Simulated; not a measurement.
**MnIrS3: a trial structure relaxed**

The task: take a trial cell of MnIrS3 to zero force and stress.

Program: an electronic-structure code. Level of theory: DFT PBE, scalar-relativistic, plane waves, PAW. These are calculated values, not measurements.

**1. The starting structure**

It takes space group Pm-3m (No. 221, cubic). The conventional cell has a = 4.589 Å, b = 4.589 Å, c = 4.589 Å, α = 90.00°, β = 90.00°, γ = 90.00°. Mn (site symmetry m-3m) has 12 S at 3.24 Å as nearest neighbours. Around Ir (site symmetry m-3m) lie 6 S at 2.29 Å. S (site symmetry 4/mmm) is surrounded by 2 Ir at 2.29 Å and 4 Mn at 3.24 Å.

Structure file:

```cif
data_structure
_symmetry_space_group_name_H-M 'P 1'
_symmetry_Int_Tables_number 1
_cell_length_a 4.5887
_cell_length_b 4.5887
_cell_length_c 4.5887
_cell_angle_alpha 90.000
_cell_angle_beta 90.000
_cell_angle_gamma 90.000
_cell_volume 96.62
loop_
_atom_site_label
_atom_site_type_symbol
_atom_site_fract_x
_atom_site_fract_y
_atom_site_fract_z
_atom_site_occupancy
Mn1 Mn 0.00000 0.00000 0.00000 1
Ir1 Ir 0.50000 0.50000 0.50000 1
S1 S 0.50000 0.50000 0.00000 1
S2 S 0.50000 0.00000 0.50000 1
S3 S 0.00000 0.50000 0.50000 1
```

The cell is invented: species swapped into a database cell of CsYbCl3 (Pm-3m, No. 221), with Mn on the Cs sites, Ir on the Yb sites and S on the Cl sites. Its size is a rough estimate.

**2. A first look at the guess**

Contents of input.yaml:

```yaml
crystal:
  lattice:
    - [4.58869835, 0.0, 0.0]
    - [0.0, 4.58869835, 0.0]
    - [0.0, 0.0, 4.58869835]
  atoms:
    - { symbol: Mn, position: [0.0, 0.0, 0.0], spin: 4.0 }
    - { symbol: Ir, position: [0.5, 0.5, 0.5], spin: 1.0 }
    - { symbol: S, position: [0.5, 0.5, 0.0] }
    - { symbol: S, position: [0.5, 0.0, 0.5] }
    - { symbol: S, position: [0.0, 0.5, 0.5] }
basis:
  ecutwfc: 420
kpoints:
  mp_grid: { grid: [4, 4, 4] }
hamiltonian:
  xc: pbe
scf:
  occupations: { method: gaussian, width: 0.1 }
  lower_state_search: "off"
output:
  forces: true
  stress: true
  eigenvalues: true
  populations: true
magnetization:
  spin_polarized: true
```

Started as:

```console
> dft run input.yaml --threads 1 --pin off --max-ram 2048MiB --backend cpu --events-out ev --progress --plain --runs-dir out
```

What it wrote (excerpt; [...] marks lines left out):

```text
[...]
SCF converged after 20 iterations
an eigenvalue changed by more than its tolerance at an iteration that met the thresholds in force, so the SCF went on 1 time: the last check found none over its tolerance
Magnetization: 3.5882 μB (26.7941 up, 23.2059 down)
Absolute magnetization: 5.8967 μB (∫|ρ↑−ρ↓|, with the PAW one-centre terms)
Spin contamination: 1.2244 ħ² per cell (⟨S²⟩ above its minimum at these occupations)
Per-site moments (μB) at R_I (Å): [(4.624270745987292, 1.3384386345431152), (-0.4633401584007985, 0.9464190346875), (-0.13118548916529998, 0.9464190346875), (-0.13118548916529948, 0.9464190346875), (-0.13118548916530054, 0.9464190346875)]
Free energy (F): -18537.366850 eV
[...]
E sigma→0 (E₀):  -18537.347527 eV
Entropy (-TS):   -0.038646 eV (-7.729 meV/atom)
Fermi energy:    9.529187 eV
[...]
--- Forces (eV/Å), atoms counted from 1 ---
  atom   1  Mn    -0.00000000     0.00000000     0.00000000
  atom   2  Ir     0.00000000    -0.00000000    -0.00000000
  atom   3  S     -0.00000000     0.00000000     0.00000000
  atom   4  S     -0.00000000    -0.00000000    -0.00000000
  atom   5  S      0.00000000     0.00000000     0.00000000
[...]
--- Stress (GPa, compression-positive) ---
        5.339104       0.000000       0.000000
        0.000000       5.339104       0.000000
        0.000000       0.000000       5.339104
  P = ⅓ Tr σ = 5.3391 GPa (53.391 kbar)
--- Band table (eV; the first three rows and the last of 20) ---
[...]
--- Löwdin populations: 5 sites ---
  site symbol       q [e]    m [muB]
     0     Mn     13.9807     4.7574
     1     Ir     16.3855    -0.5208
     2      S      6.4193    -0.2185
     3      S      6.4193    -0.2185
     4      S      6.4193    -0.2185
  spilling = 0.007522 (of n_electrons = 50.000000)
```

Wall time 8.3 s (1 thread of Arm Neoverse V2, shared host); peak memory 0.43 GiB.

By site:

```csv
atom,moment in the atom's sphere (μB),Löwdin electrons
Mn1,4.62,13.98
Ir2,-0.46,16.39
S3,-0.13,6.42
S4,-0.13,6.42
S5,-0.13,6.42
```

The Löwdin counts miss 0.38 of the 50 electrons, which the atomic orbitals do not span, so they are no charges.

From the probe: pressure 5.3 GPa, largest force 0.00 eV/Å, gap on this mesh none (metal). A cheap, loose relaxation comes first.

**3. Coarse relaxation**

input.yaml: that of step 2 with these lines changed.

```diff
@@ -27 +27,6 @@
   spin_polarized: true
+relax:
+  adjacent_minimum: "off"
+  f_tol: 0.04
+  max_steps: 70
+  cell: { stress_tol: 0.4 }
```

Started as:

```console
> dft run input.yaml --threads 1 --pin off --max-ram 2048MiB --backend cpu --events-out ev --progress --plain --runs-dir out
```

What it wrote:

```text
Warning: RAYON_NUM_THREADS=1 ignored (pool sized by the plan → 1); use --threads N
Engine: dft, aarch64-unknown-linux-gnu
Pseudopotentials: kind: paw
Pseudopotential: Mn, paw, valence charge 15, recommended cutoff 420 eV (normal), Mn.paw
Pseudopotential: Ir, paw, valence charge 17, recommended cutoff 420 eV (normal), Ir.paw
Pseudopotential: S, paw, valence charge 6, recommended cutoff 420 eV (normal), S.paw
Functional definition: PBE
  parameter kappa = 0.804
  parameter beta = 0.06672455060314922
  exchange = pbe_x(kappa = kappa, mu = beta*pi^2/3)
  correlation = pbe_c(beta = beta)
Crystal: 5 atoms, lattice volume = 96.620 Å³
Basis set: ecut = 420 eV, 1863 PW (Γ), exchange–correlation on 64×64×64 points (8 copies of the dense FFT grid, shifted against one another)
Bands: 33, of which v1, the nominal top of the filled ones, is band 25 counted from 1 (24 counted from 0)
Symmetry: 48 space group operations
Space group: Pm-3m (ITA 221), of the structure as read, at distance tolerance 4.6e-5 Å
Magnetic group: BNS 221.92 (UNI 1594), of the structure as read, at distance tolerance 4.6e-5 Å
k-points: 10 of 64
Non-local potential: Mn, projectors of the file, l = 0: 3, l = 1: 2, l = 2: 3, l = 3: 1
Non-local potential: Ir, projectors of the file, l = 0: 3, l = 1: 2, l = 2: 2, l = 3: 1
Non-local potential: S, projectors of the file, l = 0: 2, l = 1: 2, l = 2: 2
PAW form: soft (Blöchl's): semilocal exchange-correlation on the pseudo side does not see the compensation charge
PAW one-centre angular grid: Mn, 590 points (default); XC on 64 Gauss nodes
PAW one-centre angular grid: Ir, 590 points (default); XC on 64 Gauss nodes
PAW one-centre angular grid: S, 110 points (default); XC on 64 Gauss nodes
Initial density: superposition of atomic densities (chi_scale 0.1, normalization cell, long waves kept (reshape's long-wave potential 0.02 eV rms))
Starting moments: Σ|m| = 5 μB on 2 of 5 sites
Initial wavefunctions: pseudopotential atomic-orbital guess
Functional: x = pbe(κ = 0.804, μ = 0.2195149727645171), c = pbe(β = 0.06672455060314922)
SCF iter   1: F=—  HF=-18548.373908 eV  |F-HF|=—  |Δ(HF+E_count)|=         —  Δρ=3.33e-1 (↑1.10e-1 ↓3.33e-1)  dr2=2.52e2  dr2_m=1.62e1  M=0.487 μB ∫|m|=0.638 μB  β_m=0.30  ethr=3.10e-3  ⟨swp⟩=5.5  Hψ=2529  notcnv=0
preconditioner: auto → Kerker (q_TF=auto, 2.445 Å⁻¹)  [metal: Δε(μ)=0.078 eV  Ē_g=7.830 eV  σ=0.100 eV  W_gap=0.40  n_scr=26 (ndim 8)  ℏωp=22.0 eV  f_vac=0.000  D(μ)=2.90/eV (n_scr^D=18)]
spin=Collinear: Kerker preconditioning applied to the charge; magnetization (m = ρ↑ − ρ↓) channel mixes plain (no charge-response kernel on spin).
SCF iter   2: F=—  HF=-18554.471135 eV  |F-HF|=—  |Δ(HF+E_count)|=    6.10e0  Δρ=3.20e-1 (↑3.20e-1 ↓1.39e-1)  dr2=2.65e2  dr2_m=8.99e0  M=0.657 μB ∫|m|=0.693 μB  β_m=0.30  ethr=3.10e-3  ⟨swp⟩=4.3  Hψ=1899  notcnv=0  defer=33
preconditioner: auto → Resta (q_TF=auto, 2.445 Å⁻¹)  ε∞=6.4  [insulator: Δε(μ)=0.217 eV  Ē_g=9.479 eV  σ=0.100 eV  W_gap=0.55  n_scr=26 (ndim 8)  ℏωp=22.0 eV  f_vac=0.000  D(μ)=1.10/eV (n_scr^D=6)  ε∞_Penn≈6.4]
spin=Collinear: Resta preconditioning applied to the charge; magnetization (m = ρ↑ − ρ↓) channel mixes plain (no charge-response kernel on spin).
SCF iter   3: F=—  HF=-18536.188167 eV  |F-HF|=—  |Δ(HF+E_count)|=    1.83e1  Δρ=9.92e-2 (↑3.84e-2 ↓9.92e-2)  dr2=5.69e0  dr2_m=3.85e0  M=3.788 μB ∫|m|=4.291 μB  β_m=0.30  ethr=3.10e-3  ⟨swp⟩=4.0  Hψ=1645  notcnv=0  defer=43
SCF iter   4: F=—  HF=-18536.392395 eV  |F-HF|=—  |Δ(HF+E_count)|=   2.04e-1  Δρ=7.32e-2 (↑5.39e-2 ↓7.32e-2)  dr2=5.96e-1  dr2_m=3.51e0  M=4.258 μB ∫|m|=4.602 μB  β_m=0.30  ethr=3.10e-3  ⟨swp⟩=2.5  Hψ=999  notcnv=0  defer=30
SCF iter   5: F=—  HF=-18536.771591 eV  |F-HF|=—  |Δ(HF+E_count)|=   3.79e-1  Δρ=5.06e-2 (↑5.06e-2 ↓4.93e-2)  dr2=1.25e-1  dr2_m=2.19e0  M=4.387 μB ∫|m|=4.657 μB  β_m=0.30  ethr=1.19e-3  ⟨swp⟩=2.1  Hψ=1134  notcnv=0  defer=32
SCF iter   6: F=—  HF=-18537.047361 eV  |F-HF|=—  |Δ(HF+E_count)|=   2.76e-1  Δρ=4.30e-2 (↑4.30e-2 ↓3.31e-2)  dr2=1.02e-1  dr2_m=1.27e0  M=4.380 μB ∫|m|=4.716 μB  β_m=0.30  ethr=2.49e-4  ⟨swp⟩=2.1  Hψ=1197  notcnv=0  defer=32
SCF iter   7: F=—  HF=-18537.178566 eV  |F-HF|=—  |Δ(HF+E_count)|=   1.31e-1  Δρ=3.39e-2 (↑2.61e-2 ↓3.39e-2)  dr2=2.03e-1  dr2_m=7.87e-1  M=4.453 μB ∫|m|=4.909 μB  β_m=0.30  ethr=2.05e-4  ⟨swp⟩=2.1  Hψ=1262  notcnv=0  defer=32
Mixer restart at iter 7: flushing history
spin-set hold released at iteration 7 (site moments contracting): the magnetisation degrees of freedom join the quasi-Newton model from the next iteration; the mixer history was flushed
SCF iter   8: F=—  HF=-18537.249039 eV  |F-HF|=—  |Δ(HF+E_count)|=   7.05e-2  Δρ=2.25e-2 (↑2.25e-2 ↓2.13e-2)  dr2=9.71e-3  dr2_m=4.23e-1  M=4.435 μB ∫|m|=4.935 μB  β_m=0.61  ethr=2.05e-4  ⟨swp⟩=2.0  Hψ=989  notcnv=0  defer=32
SCF iter   9: F=—  HF=-18537.442201 eV  |F-HF|=—  |Δ(HF+E_count)|=   1.93e-1  Δρ=1.61e-2 (↑7.25e-3 ↓1.61e-2)  dr2=7.34e-1  dr2_m=4.49e-2  M=4.469 μB ∫|m|=5.138 μB  β_m=0.61  ethr=1.94e-5  ⟨swp⟩=2.5  Hψ=1451  notcnv=0  defer=32
SCF iter  10: F=—  HF=-18537.360994 eV  |F-HF|=—  |Δ(HF+E_count)|=   8.12e-2  Δρ=2.29e-3 (↑9.33e-4 ↓2.29e-3)  dr2=1.28e-2  dr2_m=1.49e-3  M=4.392 μB ∫|m|=5.205 μB  β_m=0.80  ethr=1.94e-5  ⟨swp⟩=2.4  Hψ=1353  notcnv=0  defer=28
SCF iter  11: F=—  HF=-18537.361363 eV  |F-HF|=—  |Δ(HF+E_count)|=   3.69e-4  Δρ=1.76e-3 (↑1.61e-3 ↓1.76e-3)  dr2=2.32e-3  dr2_m=1.97e-3  M=4.276 μB ∫|m|=5.279 μB  β_m=0.90  ethr=1.94e-5  ⟨swp⟩=1.6  Hψ=783  notcnv=0  defer=28
SCF iter  12: F=—  HF=-18537.363129 eV  |F-HF|=—  |Δ(HF+E_count)|=   1.77e-3  Δρ=1.85e-3 (↑1.85e-3 ↓1.08e-3)  dr2=5.23e-3  dr2_m=1.25e-3  M=4.200 μB ∫|m|=5.367 μB  β_m=0.95  ethr=4.63e-6  ⟨swp⟩=2.0  Hψ=1127  notcnv=0  defer=28
SCF iter  13: F=—  HF=-18537.365565 eV  |F-HF|=—  |Δ(HF+E_count)|=   2.44e-3  Δρ=1.51e-3 (↑1.51e-3 ↓1.15e-3)  dr2=4.64e-3  dr2_m=4.25e-4  M=4.008 μB ∫|m|=5.499 μB  β_m=0.80  ethr=4.63e-6  ⟨swp⟩=2.1  Hψ=1189  notcnv=0  defer=28
SCF iter  14: F=—  HF=-18537.365609 eV  |F-HF|=—  |Δ(HF+E_count)|=   4.40e-5  Δρ=5.19e-4 (↑5.19e-4 ↓4.98e-4)  dr2=2.73e-4  dr2_m=1.94e-4  M=3.895 μB ∫|m|=5.618 μB  β_m=0.90  ethr=4.63e-6  ⟨swp⟩=2.0  Hψ=1188  notcnv=0  defer=28
SCF iter  15: F=—  HF=-18537.366355 eV  |F-HF|=—  |Δ(HF+E_count)|=   7.47e-4  Δρ=3.58e-4 (↑3.04e-4 ↓3.58e-4)  dr2=5.40e-5  dr2_m=8.17e-5  M=3.764 μB ∫|m|=5.734 μB  β_m=0.93  ethr=5.46e-7  ⟨swp⟩=2.1  Hψ=1051  notcnv=0  defer=28
SCF iter  16: F=—  HF=-18537.366844 eV  |F-HF|=—  |Δ(HF+E_count)|=   4.89e-4  Δρ=1.00e-4 (↑1.00e-4 ↓6.99e-5)  dr2=2.02e-5  dr2_m=4.01e-6  M=3.608 μB ∫|m|=5.878 μB  β_m=0.97  ethr=1.08e-7  ⟨swp⟩=3.2  Hψ=1418  notcnv=0  defer=28
SCF iter  17: F=—  HF=-18537.366850 eV  |F-HF|=—  |Δ(HF+E_count)|=   5.73e-6  Δρ=3.74e-5 (↑1.74e-5 ↓3.74e-5)  dr2=2.20e-6  dr2_m=3.75e-7  M=3.586 μB ∫|m|=5.899 μB  β_m=0.98  ethr=4.05e-8  ⟨swp⟩=2.0  Hψ=981  notcnv=0  defer=28
SCF iter  18: F=—  HF=-18537.366850 eV  |F-HF|=—  |Δ(HF+E_count)|=   1.42e-7  Δρ=1.63e-5 (↑9.00e-6 ↓1.63e-5)  dr2=3.72e-7  dr2_m=9.35e-8  M=3.592 μB ∫|m|=5.894 μB  β_m=0.99  ethr=4.39e-9  ⟨swp⟩=2.0  Hψ=989  notcnv=0  defer=28
iter 19 did not close the SCF: its close was put off until two iterations running show no level that it waits for move by more than its bar (scf_convergence_deferred on its scf_iter line)
SCF iter  19: F=-18537.366850 eV  HF=-18537.366850 eV  |F-HF|=4.20e-8  |Δ(HF+E_count)|=   9.71e-8  Δρ=3.76e-6 (↑3.54e-6 ↓3.76e-6)  dr2=4.95e-8  dr2_m=5.72e-9  M=3.590 μB ∫|m|=5.896 μB  β_m=0.97  ethr=2.00e-10  ⟨swp⟩=6.9  Hψ=2943  notcnv=0
iter 20 did not close the SCF: its close was put off until two iterations running show no level that it waits for move by more than its bar (scf_convergence_deferred on its scf_iter line)
SCF iter  20: F=-18537.366850 eV  HF=-18537.366850 eV  |F-HF|=1.85e-9  |Δ(HF+E_count)|=   1.82e-8  Δρ=1.05e-6 (↑1.05e-6 ↓5.19e-7)  dr2=2.26e-9  dr2_m=3.00e-10  M=3.588 μB ∫|m|=5.897 μB  β_m=0.94  ethr=9.91e-11  ⟨swp⟩=2.0  Hψ=2199  notcnv=0
SCF iter  21: F=-18537.366850 eV  HF=-18537.366850 eV  |F-HF|=7.64e-11  |Δ(HF+E_count)|=  8.37e-11  Δρ=2.43e-7 (↑2.43e-7 ↓1.64e-7)  dr2=1.02e-10  dr2_m=2.39e-11  M=3.588 μB ∫|m|=5.897 μB  ethr=4.52e-12  ⟨swp⟩=1.0  Hψ=1464  notcnv=0
SCF 1 converged in 21 iterations: F = -18537.366850 eV  dr2 = 1.02e-10
relax step   1: F+E_penalty+E_count = -18537.36685027 eV  Δ(F+E_penalty+E_count) = +0.000e0 eV  max|allowed force component| = 5.930e-29 eV/Å  Δτ_max = 0.0000 Å  P = +5.339 GPa  Ω = 96.620 Å³  (21 SCF iters, dr2 threshold 1.00e-7 eV, accepted)
[... 21 lines left out ...]
relax step   2: F+E_penalty+E_count = -18537.45098776 eV  Δ(F+E_penalty+E_count) = -8.414e-2 eV  max|allowed force component| = 1.780e-29 eV/Å  Δτ_max = 0.0000 Å  P = +0.455 GPa  Ω = 101.526 Å³  energy of the carried Pulay correction = -9.363e-4 eV  (12 SCF iters, dr2 threshold 5.00e-7 eV, accepted)
[... 14 lines left out ...]
relax step   3: F+E_penalty+E_count = -18537.45164519 eV  Δ(F+E_penalty+E_count) = -6.574e-4 eV  max|allowed force component| = 7.659e-30 eV/Å  Δτ_max = 0.0000 Å  P = +0.040 GPa  Ω = 102.008 Å³  energy of the carried Pulay correction = -1.026e-3 eV  (9 SCF iters, dr2 threshold 5.00e-7 eV, accepted)
[... 13 lines left out ...]
relax step   4: F+E_penalty+E_count = -18537.45256856 eV  Δ(F+E_penalty+E_count) = -9.234e-4 eV  max|allowed force component| = 1.031e-29 eV/Å  Δτ_max = 0.0000 Å  P = +0.039 GPa  Ω = 102.008 Å³  stress off target by 3.89e-2 GPa  SCF on the basis re-selected at this cell (its energy is not comparable with the rows above)  (8 SCF iters)
basis re-selected at this cell: Δ(F+E_penalty+E_count) = -9.234e-4 eV, ΔP = -0.002 GPa vs the last step (what re-selecting the basis moved, of the pressure what is left beyond the Pulay correction that the steps carried, after the strain that the cell walked since its last selection, with what the two solves' SCF thresholds leave and, on support functions, any second-order correction that the steps lacked; it is no measure of the basis error at this ecutwfc). This SCF's stress stands 3.89e-2 GPa from its target on what of the cell is left free (relax.cell.stress_tol is 4.00e-1 GPa) and its largest allowed force component is 1.03e-29 eV/Å (relax.f_tol is 4.00e-2 eV/Å): within both
SCF converged after 8 iterations
Magnetization: 4.1195 μB (27.0597 up, 22.9403 down)
Absolute magnetization: 5.4969 μB (∫|ρ↑−ρ↓|, with the PAW one-centre terms)
Spin contamination: 0.7913 ħ² per cell (⟨S²⟩ above its minimum at these occupations)
Per-site moments (μB) at R_I (Å): [(4.686376396484812, 1.362869696229128), (-0.27320199284458385, 0.9636944040772666), (-0.08019536487278832, 0.9636944040772666), (-0.0801953648727883, 0.9636944040772666), (-0.08019536487278804, 0.9636944040772666)]
Free energy (F): -18537.452569 eV
Harris-Foulkes:  -18537.452569 eV  (|F-HF|=2.95e-9)
Internal energy: -18537.408988 eV  (E = F + TS)
E sigma→0 (E₀):  -18537.430778 eV
Entropy (-TS):   -0.043580 eV (-8.716 meV/atom)
Fermi energy:    8.702826 eV
--- Per-component energies (eV) ---
  E_band       = -656.647343
  E_kinetic    = 1239.682618
  E_local      = -5094.984407  (includes V_loc(G=0)·N_el)
  E_nonlocal   = 415.089951
  E_hartree    = 2021.299606
  E_xc         = -665.572968
  E_vxc        = -697.955665  (∫ρ·V_xc dr)
  E_paw        = -12334.259410  (= ΣΔE_a)
  E_vpaw       = -561.080541  (= ΣTr[D̂ρ^β])
  E_aug_tail   = 0.000058  (compensation charges beyond the density's cutoff)
  E_ewald      = -4118.664436
  E_smearing   = -0.043580  (= −TS)
  E_closure    = -0.000000  (closes the sum)
  Σ components = -18537.452569   (vs F -18537.452569, Δ=0.00e0)
--- Forces (eV/Å), atoms counted from 1 ---
  atom   1  Mn    -0.00000000     0.00000000    -0.00000000
  atom   2  Ir    -0.00000000    -0.00000000     0.00000000
  atom   3  S     -0.00000000    -0.00000000     0.00000000
  atom   4  S      0.00000000    -0.00000000     0.00000000
  atom   5  S      0.00000000     0.00000000     0.00000000
  max |Σ_I F_I| component: 1.16e-29 eV/Å
--- Stress (GPa, compression-positive) ---
        0.038899      -0.000000       0.000000
       -0.000000       0.038899      -0.000000
        0.000000      -0.000000       0.038899
  P = ⅓ Tr σ = 0.0389 GPa (0.389 kbar)
--- Band table (eV; the first three rows and the last of 20) ---
  k-point 0 ↑: bands = ["-83.4442", "-73.4907", "-42.2381", "-42.2381", "-42.2381", "-40.3606", "-40.3606", "-40.3606", "-5.4342", "-3.6127", "-3.6127", "4.2247", "4.2247", "4.2247", "5.4196", "5.4196", "5.4196", "5.4777", "5.4777", "6.0900", "6.0900", "6.0900", "7.4812", "7.4812", "7.4812", "7.8976", "7.8976", "7.9505", "7.9871", "7.9871", "7.9871", "12.4319", "14.9965"]
[... 3 lines left out ...]
--- Relaxed structure (3 steps of the walk, 3 accepted, 1 SCFs on fresh bases) ---
  F+E_penalty+E_count = -18537.45256856 eV   max|allowed force component| = 1.031e-29 eV/Å   (the final SCF, on the basis selected at the relaxed cell)
  cell:  # Å, volume = 102.0084 Å³
    - [4.672457716738262, -1.8025500573249286e-33, -2.5679065925163143e-34]
    - [-7.753874203184027e-34, 4.672457716738262, 0.0]
    - [-2.5679065925163143e-34, 0.0, 4.672457716738262]
  atoms:
    - { symbol: Mn, position: [-8.56911191338087e-35, -5.5087148014371423e-36, -2.011118102128779e-36] }
    - { symbol: Ir, position: [0.5, 0.5, 0.5] }
    - { symbol: S, position: [0.5, 0.5, -2.6231975243968445e-37] }
    - { symbol: S, position: [0.5, -7.257513151116705e-36, 0.5] }
    - { symbol: S, position: [3.322716864375175e-35, 0.5, 0.5] }
--- Löwdin populations: 5 sites ---
  site symbol       q [e]    m [muB]
     0     Mn     13.9691     4.8108
     1     Ir     16.3872    -0.3051
     2      S      6.4267    -0.1343
     3      S      6.4267    -0.1343
     4      S      6.4267    -0.1343
  spilling = 0.007272 (of n_electrons = 50.000000)
```

It took 22 s on 1 thread of Arm Neoverse V2, shared host; peak memory 0.45 GiB.

Relaxation path:

```
step  energy from step 1 (eV/cell)  largest force component (eV/Å)  pressure (GPa)  volume (Å³)
   1                        0.0000                          0.0000            5.34        96.62
   2                       -0.0841                          0.0000            0.46       101.53
   3                       -0.0848                          0.0000            0.04       102.01
   4                       -0.0857                          0.0000            0.04       102.01
```

Step 1 is the start. Step 4 repeats the geometry before it on a plane-wave basis chosen anew for that cell, so its energy need not be comparable with the rows above.

|  | before | after | change |
| --- | --- | --- | --- |
| a (Å) | 4.589 | 4.672 | +1.8 % |
| b (Å) | 4.589 | 4.672 | +1.8 % |
| c (Å) | 4.589 | 4.672 | +1.8 % |
| volume (Å³/atom) | 19.32 | 20.40 | +5.6 % |
| shortest distance (Å) | 2.294 | 2.336 | +1.8 % |
| space group (0.01 Å) | Pm-3m | Pm-3m | same |

Forces and stress were held to the start's 48 operations: a distortion of lower symmetry was not tested.

By site:

```csv
atom,moment in the atom's sphere (μB),Löwdin electrons
Mn1,4.69,13.97
Ir2,-0.27,16.39
S3,-0.08,6.43
S4,-0.08,6.43
S5,-0.08,6.43
```

The Löwdin counts miss 0.36 of the 50 electrons, which the atomic orbitals do not span, so they are no charges.

(Continued in part 2 of 2.)
